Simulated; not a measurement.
# Rh: relaxing cell and atoms

Aim: for Rh, one run (relaxing cell and atoms).

The COD entry's cell or inner coordinates are ideal or old and differ from later refinements, so a difference from it is no clean test against experiment.

Computed with an electronic-structure code (DFT PBEsol, scalar-relativistic, plane waves, PAW, unless a step's input says otherwise).

**What was measured.**

From “Strong-coupling superconductivity of SrIr2 and SrRh2: Phonon engineering of metallic Ir and Rh”, 2021, arxiv:2108.03692, for a bulk crystal of Rh: lattice constant a 3.803 Å.

The runs below are set against these values where they give the same quantity.

**1. The structure to begin with**

It takes space group Fm-3m (No. 225, cubic). The conventional cell has a = 3.796 Å, b = 3.796 Å, c = 3.796 Å, α = 90.00°, β = 90.00°, γ = 90.00°. Rh (site symmetry m-3m) has 12 Rh at 2.68 Å as nearest neighbours.

Coordinates:

```cif
data_structure
_symmetry_space_group_name_H-M 'P 1'
_symmetry_Int_Tables_number 1
_cell_length_a 2.6840
_cell_length_b 2.6840
_cell_length_c 2.6840
_cell_angle_alpha 60.000
_cell_angle_beta 60.000
_cell_angle_gamma 60.000
_cell_volume 13.67
loop_
_atom_site_label
_atom_site_type_symbol
_atom_site_fract_x
_atom_site_fract_y
_atom_site_fract_z
_atom_site_occupancy
Rh1 Rh 0.00000 0.00000 0.00000 1
```

The structure rests on an entry of the Crystallography Open Database; cell or positions may have been set otherwise for this series.

**2. Relaxing cell and atoms: Rh, no spin**

Contents of input.yaml:

```yaml
crystal:
  lattice:
    - [0.0, 1.89785, 1.89785]
    - [1.89785, 0.0, 1.89785]
    - [1.89785, 1.89785, 0.0]
  atoms:
    - { symbol: Rh, position: [0.0, 0.0, 0.0] }
scf:
  occupations: { method: methfessel_paxton, width: 0.1 }
output:
  forces: true
  stress: true
  eigenvalues: true
  write_density: true
  write_potential: true
  elf: true
  volumetric_format: npy
kpoints:
  mp_grid: { grid: [22, 22, 22] }
hamiltonian:
  xc: pbesol
relax:
  f_tol: 0.01
  adjacent_minimum: "off"
  cell: { stress_tol: 0.05 }
```

Command:

```bash
> dft run input.yaml --threads 1 --pin off --max-ram 3072MiB --backend cpu --events-out ev --progress --plain --runs-dir out
```

What it wrote:

```text
Warning: RAYON_NUM_THREADS=1 ignored (pool sized by the plan → 1); use --threads N
Engine: dft, aarch64-unknown-linux-gnu
Pseudopotentials: kind: paw
Pseudopotential: Rh, paw, valence charge 17, recommended cutoff 420 eV (normal), Rh.paw
Functional definition: PBEsol
  exchange = pbesol_x
  correlation = pbesol_c
Crystal: 1 atoms, lattice volume = 13.671 Å³
Basis set: ecut = 420 eV, 283 PW (Γ), exchange–correlation on 36×36×36 points (8 copies of the dense FFT grid, shifted against one another)
Bands: 13, of which v1, the nominal top of the filled ones, is band 9 counted from 1 (8 counted from 0)
Symmetry: 48 space group operations
Space group: Fm-3m (ITA 225), of the structure as read, at distance tolerance 2.4e-5 Å
k-points: 328 of 10648
Non-local potential: Rh, projectors of the file, l = 0: 3, l = 1: 2, l = 2: 2, l = 3: 1
PAW form: soft (Blöchl's): semilocal exchange-correlation on the pseudo side does not see the compensation charge
PAW frozen core: Rh, regenerated for the run's functional, and the local potential with it (the file was generated under x = pbe(κ = 0.804, μ = 0.2195149727645171), c = pbe(β = 0.06672455060314922))
PAW one-centre angular grid: Rh, 590 points (default); XC on 64 Gauss nodes
Initial density: superposition of atomic densities (neutral atoms: chi_scale 0, normalization atom), corrected by the library's trained network
Initial wavefunctions: pseudopotential atomic-orbital guess
Functional: x = pbesol(κ = 0.804, μ = 0.12345679012345678), c = pbesol(β = 0.046)
SCF iter   1: F=—  HF=-6338.747061 eV  |F-HF|=—  |Δ(HF+E_count)|=         —  Δρ=9.67e-3  dr2=1.05e-2  ethr=1.77e-3  ⟨swp⟩=4.9  Hψ=23489  notcnv=0
preconditioner: auto → none  [metal: Δε(μ)=0.006 eV  Ē_g=14.029 eV  σ=0.100 eV  W_gap=0.05  n_scr=0 (ndim 8)  ℏωp=30.1 eV  f_vac=0.000  D(μ)=1.42/eV (n_scr^D=14)]
SCF iter   2: F=—  HF=-6338.744125 eV  |F-HF|=—  |Δ(HF+E_count)|=   2.94e-3  S|Δr|=    0.00e0  Δρ=3.73e-3  dr2=1.10e-3  ethr=6.18e-5  ⟨swp⟩=2.7  Hψ=9481  notcnv=0  defer=17
SCF iter   3: F=—  HF=-6338.743800 eV  |F-HF|=—  |Δ(HF+E_count)|=   3.26e-4  S|Δr|=    0.00e0  Δρ=1.40e-3  dr2=4.84e-5  ethr=6.45e-6  ⟨swp⟩=2.4  Hψ=6181  notcnv=0  defer=17
SCF iter   4: F=—  HF=-6338.743790 eV  |F-HF|=—  |Δ(HF+E_count)|=   1.01e-5  S|Δr|=    0.00e0  Δρ=9.36e-5  dr2=3.87e-7  ethr=2.85e-7  ⟨swp⟩=2.1  Hψ=6997  notcnv=0  defer=17
SCF iter   5: F=-6338.743790 eV  HF=-6338.743790 eV  |F-HF|=3.32e-9  |Δ(HF+E_count)|=   7.79e-8  S|Δr|=    0.00e0  Δρ=2.35e-5  dr2=1.49e-8  ethr=5.88e-10  ⟨swp⟩=8.6  Hψ=27191  notcnv=0
SCF 1 converged in 5 iterations: F = -6338.743790 eV  dr2 = 1.49e-8
relax step   1: F+E_penalty+E_count = -6338.74378955 eV  Δ(F+E_penalty+E_count) = +0.000e0 eV  max|allowed force component| = 0.000e0 eV/Å  Δτ_max = 0.0000 Å  P = -3.617 GPa  Ω = 13.671 Å³  (5 SCF iters, dr2 threshold 1.00e-7 eV, accepted)
Crystal: 1 atoms, lattice volume = 13.358 Å³
Basis set: ecut = 420 eV, 259 PW (Γ), exchange–correlation on 36×36×36 points (8 copies of the dense FFT grid, shifted against one another)
Initial density: handed on by an earlier stage of this run
Initial wavefunctions: those handed on with the density
iter 1 solved again at ethr=3.99e-6 eV; its pass at ethr=3.10e-3 eV (dr2=6.78e-4 eV) is discarded
SCF iter   1: F=—  HF=-6338.744668 eV  |F-HF|=—  |Δ(HF+E_count)|=         —  Δρ=2.29e-3  dr2=5.97e-4  ethr=3.99e-6  ⟨swp⟩=1.1  Hψ=28709  notcnv=0
preconditioner: auto → none  [metal: Δε(μ)=0.006 eV  Ē_g=14.306 eV  σ=0.100 eV  W_gap=0.05  n_scr=0 (ndim 8)  ℏωp=30.5 eV  f_vac=0.000  D(μ)=1.38/eV (n_scr^D=14)]
SCF iter   2: F=—  HF=-6338.744535 eV  |F-HF|=—  |Δ(HF+E_count)|=   1.33e-4  S|Δr|=    0.00e0  Δρ=1.08e-3  dr2=6.33e-5  ethr=3.51e-6  ⟨swp⟩=2.0  Hψ=5693  notcnv=0
SCF iter   3: F=—  HF=-6338.744524 eV  |F-HF|=—  |Δ(HF+E_count)|=   1.19e-5  S|Δr|=    0.00e0  Δρ=4.53e-4  dr2=8.60e-6  ethr=3.73e-7  ⟨swp⟩=2.8  Hψ=6632  notcnv=0
SCF iter   4: F=-6338.744525 eV  HF=-6338.744525 eV  |F-HF|=5.34e-8  |Δ(HF+E_count)|=   1.60e-6  S|Δr|=    0.00e0  Δρ=4.46e-5  dr2=6.01e-8  ethr=5.88e-10  ⟨swp⟩=6.8  Hψ=24084  notcnv=0
SCF 2 converged in 4 iterations: F = -6338.744525 eV  dr2 = 6.01e-8
relax step   2: F+E_penalty+E_count = -6338.74452522 eV  Δ(F+E_penalty+E_count) = -7.357e-4 eV  max|allowed force component| = 0.000e0 eV/Å  Δτ_max = 0.0000 Å  P = +3.218 GPa  Ω = 13.358 Å³  energy of the carried Pulay correction = +1.866e-4 eV  (4 SCF iters, dr2 threshold 1.00e-7 eV, accepted)
Crystal: 1 atoms, lattice volume = 13.504 Å³
iter 1 solved again at ethr=6.67e-7 eV; its pass at ethr=3.10e-3 eV (dr2=1.13e-4 eV) is discarded
SCF iter   1: F=—  HF=-6338.745879 eV  |F-HF|=—  |Δ(HF+E_count)|=         —  Δρ=1.04e-3  dr2=1.28e-4  ethr=6.67e-7  ⟨swp⟩=2.0  Hψ=28544  notcnv=0
preconditioner: auto → none  [metal: Δε(μ)=0.006 eV  Ē_g=14.195 eV  σ=0.100 eV  W_gap=0.05  n_scr=0 (ndim 8)  ℏωp=30.3 eV  f_vac=0.000  D(μ)=1.42/eV (n_scr^D=14)]
SCF iter   2: F=—  HF=-6338.745850 eV  |F-HF|=—  |Δ(HF+E_count)|=   2.85e-5  S|Δr|=    0.00e0  Δρ=4.98e-4  dr2=1.41e-5  ethr=6.67e-7  ⟨swp⟩=2.2  Hψ=5999  notcnv=0
SCF iter   3: F=—  HF=-6338.745849 eV  |F-HF|=—  |Δ(HF+E_count)|=   1.45e-6  S|Δr|=    0.00e0  Δρ=2.04e-4  dr2=1.80e-6  ethr=8.30e-8  ⟨swp⟩=2.6  Hψ=6514  notcnv=0
SCF iter   4: F=-6338.745849 eV  HF=-6338.745849 eV  |F-HF|=1.01e-8  |Δ(HF+E_count)|=   2.91e-7  S|Δr|=    0.00e0  Δρ=1.92e-5  dr2=1.12e-8  ethr=5.88e-10  ⟨swp⟩=6.0  Hψ=22706  notcnv=0
SCF 3 converged in 4 iterations: F = -6338.745849 eV  dr2 = 1.12e-8
relax step   3: F+E_penalty+E_count = -6338.74584911 eV  Δ(F+E_penalty+E_count) = -1.324e-3 eV  max|allowed force component| = 0.000e0 eV/Å  Δτ_max = 0.0000 Å  P = -0.082 GPa  Ω = 13.504 Å³  energy of the carried Pulay correction = +9.928e-5 eV  (4 SCF iters, dr2 threshold 1.00e-7 eV, accepted)
Crystal: 1 atoms, lattice volume = 13.500 Å³
iter 1 solved again at ethr=4.55e-10 eV; its pass at ethr=3.10e-3 eV (dr2=7.73e-8 eV) is discarded
SCF iter   1: F=—  HF=-6338.745851 eV  |F-HF|=—  |Δ(HF+E_count)|=         —  Δρ=2.64e-5  dr2=8.14e-8  ethr=4.55e-10  ⟨swp⟩=2.0  Hψ=27541  notcnv=0
preconditioner: auto → none  [metal: Δε(μ)=0.006 eV  Ē_g=14.195 eV  σ=0.100 eV  W_gap=0.05  n_scr=0 (ndim 8)  ℏωp=30.3 eV  f_vac=0.000  D(μ)=1.41/eV (n_scr^D=14)]
SCF iter   2: F=-6338.745852 eV  HF=-6338.745852 eV  |F-HF|=5.81e-9  |Δ(HF+E_count)|=   1.48e-6  S|Δr|=    0.00e0  Δρ=9.16e-6  dr2=6.64e-9  ethr=9.79e-11  ⟨swp⟩=5.0  Hψ=22810  notcnv=0
SCF 4 converged in 2 iterations: F = -6338.745852 eV  dr2 = 6.64e-9
relax step   4: F+E_penalty+E_count = -6338.74585222 eV  Δ(F+E_penalty+E_count) = -3.110e-6 eV  max|allowed force component| = 0.000e0 eV/Å  Δτ_max = 0.0000 Å  P = -0.002 GPa  Ω = 13.500 Å³  energy of the carried Pulay correction = +1.015e-4 eV  (2 SCF iters, dr2 threshold 1.66e-8 eV, accepted)
Initial wavefunctions: pseudopotential atomic-orbital guess (no wavefunctions were taken with the density)
iter 1 solved again at ethr=1.32e-8 eV; its pass at ethr=3.10e-3 eV (dr2=2.24e-6 eV) is discarded
SCF iter   1: F=—  HF=-6338.745754 eV  |F-HF|=—  |Δ(HF+E_count)|=         —  Δρ=3.03e-5  dr2=2.80e-8  ethr=1.32e-8  ⟨swp⟩=3.2  Hψ=35735  notcnv=0
SCF iter   2: F=—  HF=-6338.745757 eV  |F-HF|=—  |Δ(HF+E_count)|=   2.15e-6  S|Δr|=    0.00e0  Δρ=1.30e-5  dr2=4.55e-9  ethr=1.65e-10  ⟨swp⟩=2.2  Hψ=6762  notcnv=0
SCF iter   3: F=—  HF=-6338.745757 eV  |F-HF|=—  |Δ(HF+E_count)|=  7.57e-10  S|Δr|=    0.00e0  Δρ=6.53e-6  dr2=6.61e-10  ethr=2.68e-11  ⟨swp⟩=2.3  Hψ=5478  notcnv=0
SCF iter   4: F=—  HF=-6338.745757 eV  |F-HF|=—  |Δ(HF+E_count)|=  5.37e-10  S|Δr|=    0.00e0  Δρ=2.76e-6  dr2=1.12e-10  ethr=3.89e-12  ⟨swp⟩=2.0  Hψ=7060  notcnv=0
SCF iter   5: F=-6338.745757 eV  HF=-6338.745757 eV  |F-HF|=5.46e-12  |Δ(HF+E_count)|=  1.16e-10  S|Δr|=    0.00e0  Δρ=6.25e-7  dr2=5.81e-12  ethr=1.00e-12  ⟨swp⟩=3.2  Hψ=18245  notcnv=0
SCF 5 converged in 5 iterations: F = -6338.745757 eV  dr2 = 5.81e-12
relax step   5: F+E_penalty+E_count = -6338.74575650 eV  Δ(F+E_penalty+E_count) = +9.572e-5 eV  max|allowed force component| = 0.000e0 eV/Å  Δτ_max = 0.0000 Å  P = -0.001 GPa  Ω = 13.500 Å³  stress off target by 1.01e-3 GPa  SCF on the basis re-selected at this cell (its energy is not comparable with the rows above)  (5 SCF iters)
basis re-selected at this cell: Δ(F+E_penalty+E_count) = +9.572e-5 eV, ΔP = +0.001 GPa vs the last step (what re-selecting the basis moved, of the pressure what is left beyond the Pulay correction that the steps carried, after the strain that the cell walked since its last selection, with what the two solves' SCF thresholds leave and, on support functions, any second-order correction that the steps lacked; it is no measure of the basis error at this ecutwfc). This SCF's stress stands 1.01e-3 GPa from its target on what of the cell is left free (relax.cell.stress_tol is 5.00e-2 GPa) and its largest allowed force component is 0.00e0 eV/Å (relax.f_tol is 1.00e-2 eV/Å): within both
SCF converged after 5 iterations
Stability not checked: this state was not tested for a lower state beside it, because cold or Methfessel-Paxton smearing, or corrected tetrahedra, fill the levels in a way that the test cannot read (fill_not_monotonic; see scf.lower_state_search)
Free energy (F): -6338.745757 eV
Harris-Foulkes:  -6338.745757 eV  (|F-HF|=5.46e-12)
Internal energy: -6338.745419 eV  (E = F + TS)
E sigma→0 (E₀):  -6338.745672 eV
Entropy (-TS):   -0.000338 eV (-0.338 meV/atom)
Fermi energy:    22.771734 eV
--- Per-component energies (eV) ---
  E_band       = -79.777512
  E_kinetic    = 573.731112
  E_local      = -1540.919862  (includes V_loc(G=0)·N_el)
  E_nonlocal   = 356.254306
  E_hartree    = 540.515709
  E_xc         = -220.855609
  E_vxc        = -278.291099  (∫ρ·V_xc dr)
  E_paw        = -3523.795946  (= ΣΔE_a)
  E_vpaw       = -271.584171  (= ΣTr[D̂ρ^β])
  E_aug_tail   = 0.000801  (compensation charges beyond the density's cutoff)
  E_ewald      = -2523.952130
  E_core_change = 0.276200  (= ΣΔE_core)
  E_smearing   = -0.000338  (= −TS)
  E_closure    = -0.000000  (closes the sum)
  Σ components = -6338.745757   (vs F -6338.745757, Δ=0.00e0)
--- Forces (eV/Å), atoms counted from 1 ---
  atom   1  Rh    -0.00000000    -0.00000000     0.00000000
  max |Σ_I F_I| component: 2.30e-31 eV/Å
--- Stress (GPa, compression-positive) ---
       -0.001015      -0.000000      -0.000000
       -0.000000      -0.001015      -0.000000
       -0.000000      -0.000000      -0.001015
  P = ⅓ Tr σ = -0.0010 GPa (-0.010 kbar)
--- Band table (eV; the first three rows and the last of 328) ---
  k-point 0: bands = ["-56.1026", "-23.5652", "-23.5652", "-23.5652", "14.5820", "19.5830", "19.5830", "19.5830", "21.7569", "21.7569", "38.4833", "43.9074", "43.9074"]
  k-point 1: bands = ["-56.1001", "-23.5817", "-23.5675", "-23.5675", "14.6673", "19.5439", "19.6172", "19.6172", "21.7372", "21.7372", "38.6088", "43.4498", "44.0305"]
  k-point 2: bands = ["-56.0929", "-23.6297", "-23.5739", "-23.5739", "14.9160", "19.4393", "19.7113", "19.7113", "21.6886", "21.6886", "38.9602", "42.4039", "44.3976"]
  k-point 327: bands = ["-55.9390", "-24.1143", "-24.0500", "-23.8617", "17.5412", "18.4620", "19.2375", "21.5747", "23.8015", "31.8409", "33.0601", "34.1031", "35.5716"]
--- Relaxed structure (4 steps of the walk, 4 accepted, 1 SCFs on fresh bases) ---
  F+E_penalty+E_count = -6338.74575650 eV   max|allowed force component| = 0.000e0 eV/Å   (the final SCF, on the basis selected at the relaxed cell)
  cell:  # Å, volume = 13.5000 Å³
    - [-2.547686016447788e-35, 1.8898825405817004, 1.8898825405817004]
    - [1.8898825405817004, -2.3566095652142103e-34, 1.8898825405817004]
    - [1.8898825405817004, 1.8898825405817004, -4.1399897767276665e-34]
  atoms:
    - { symbol: Rh, position: [0.0, 0.0, 0.0] }
```

Run time: 20 s. Hardware: 1 thread of Arm Neoverse V1, shared host; peak memory 0.34 GiB.

The steps of the relaxation:

```
step  E - E(step 1) (eV/cell)  largest force component (eV/Å)  pressure (GPa)  volume (Å³)
   1                   0.0000                          0.0000           -3.62        13.67
   2                  -0.0007                          0.0000            3.22        13.36
   3                  -0.0021                          0.0000           -0.08        13.50
   4                  -0.0021                          0.0000            0.00        13.50
   5                  -0.0020                          0.0000            0.00        13.50
```

Step 1 is the start. Step 5 repeats the geometry before it on a plane-wave basis chosen anew for that cell, so its energy need not be comparable with the rows above.

Lengths and angles in the start's conventional setting:

|  | before | after | change |
| --- | --- | --- | --- |
| a (Å) | 3.796 | 3.780 | -0.4 % |
| b (Å) | 3.796 | 3.780 | -0.4 % |
| c (Å) | 3.796 | 3.780 | -0.4 % |
| volume (Å³/atom) | 13.67 | 13.50 | -1.3 % |
| shortest distance (Å) | 2.684 | 2.673 | -0.4 % |
| space group (0.01 Å) | Fm-3m | Fm-3m | same |

The run keeps the 48 symmetry operations of the start, so it could not have lowered the symmetry.

Axes a, b and c in the maps are those of this run's conventional cell (a, b, c = 3.780, 3.780, 3.780 Å).

Density in a lattice plane of the grid's cell (edges 3.78 and 3.78 Å, at 0.000 of the third edge), which holds Rh.

Ten even steps from ' ' (0.17 e/Å³) to '@' (15.13 e/Å³):
```
%%%%**==::..                          ..::==**%%
**++==--..                              ..--==++
----::..                                  ..::--
......                                      ....
                                                
                    ..........                  
                  ..::------::..                
                ..--==++**++==--..              
              ..::==**%%%%%%**==::..            
              ..--++##@@@@@@##++--..            
              ..::==**%%%%%%**==::..            
                ..--==++**++==--..              
                  ..::------::..                
                    ..........                  
                                                
......                                      ....
----::..                                  ..::--
**++==--..                              ..--==++
%%%%**==::..                          ..::==**%%
@@@@##++--..                          ..--++##@@
```
Columns run along the first of these edges and rows up along the second, over one cell in 24 and 20 even steps from the bottom left corner. Atoms in the plane (fractional): Rh at (0.00, 0.00), Rh at (0.50, 0.50).

ELF in the same plane.

Values, 12 rows by 12 columns:
```
0.77 0.73 0.56 0.28 0.22 0.21 0.19 0.21 0.22 0.28 0.56 0.73
0.65 0.56 0.36 0.24 0.24 0.22 0.21 0.22 0.24 0.24 0.36 0.56
0.33 0.28 0.24 0.28 0.24 0.28 0.33 0.28 0.24 0.27 0.24 0.28
0.21 0.22 0.24 0.24 0.36 0.56 0.65 0.56 0.36 0.24 0.24 0.22
0.19 0.21 0.22 0.28 0.56 0.73 0.77 0.73 0.56 0.28 0.22 0.21
0.18 0.19 0.21 0.33 0.65 0.77 0.77 0.77 0.65 0.33 0.21 0.19
0.19 0.21 0.22 0.28 0.56 0.73 0.77 0.73 0.56 0.28 0.22 0.21
0.21 0.22 0.24 0.24 0.36 0.56 0.65 0.56 0.36 0.24 0.24 0.22
0.33 0.28 0.24 0.27 0.24 0.28 0.33 0.28 0.24 0.28 0.24 0.28
0.65 0.56 0.36 0.24 0.24 0.22 0.21 0.22 0.24 0.24 0.36 0.56
0.77 0.73 0.56 0.28 0.22 0.21 0.19 0.21 0.22 0.28 0.56 0.73
0.77 0.77 0.65 0.33 0.21 0.19 0.18 0.19 0.21 0.33 0.65 0.77
```
Columns run along the first of these edges and rows up along the second, over one cell in 12 and 12 even steps from the bottom left corner. Atoms in the plane (fractional): Rh at (0.00, 0.00), Rh at (0.50, 0.50).

Both are smooth fields of the valence electrons: close to the nuclei they are not physical.

**3. Summary of results**

```
step  volume (Å³/atom)  pressure (GPa)  energy (eV)  gap on the mesh (eV)  time
   2             13.50             0.0    -6338.746                  0.00  20 s
```

| quantity | value |
| --- | --- |
| relaxed cell, step 2 (conventional) | a = 3.780 Å, b = 3.780 Å, c = 3.780 Å, α = 90.00°, β = 90.00°, γ = 90.00° |

What this shows: Against the measured lattice constant a of Rh, 3.803 Å (quoted in “Strong-coupling superconductivity of SrIr2 and SrRh2: Phonon engineering of metallic Ir and Rh”, 2021, arxiv:2108.03692), the calculated 3.780 Å is off by -0.6 %. That is the cell relaxed with PBEsol, without thermal expansion or zero-point motion.
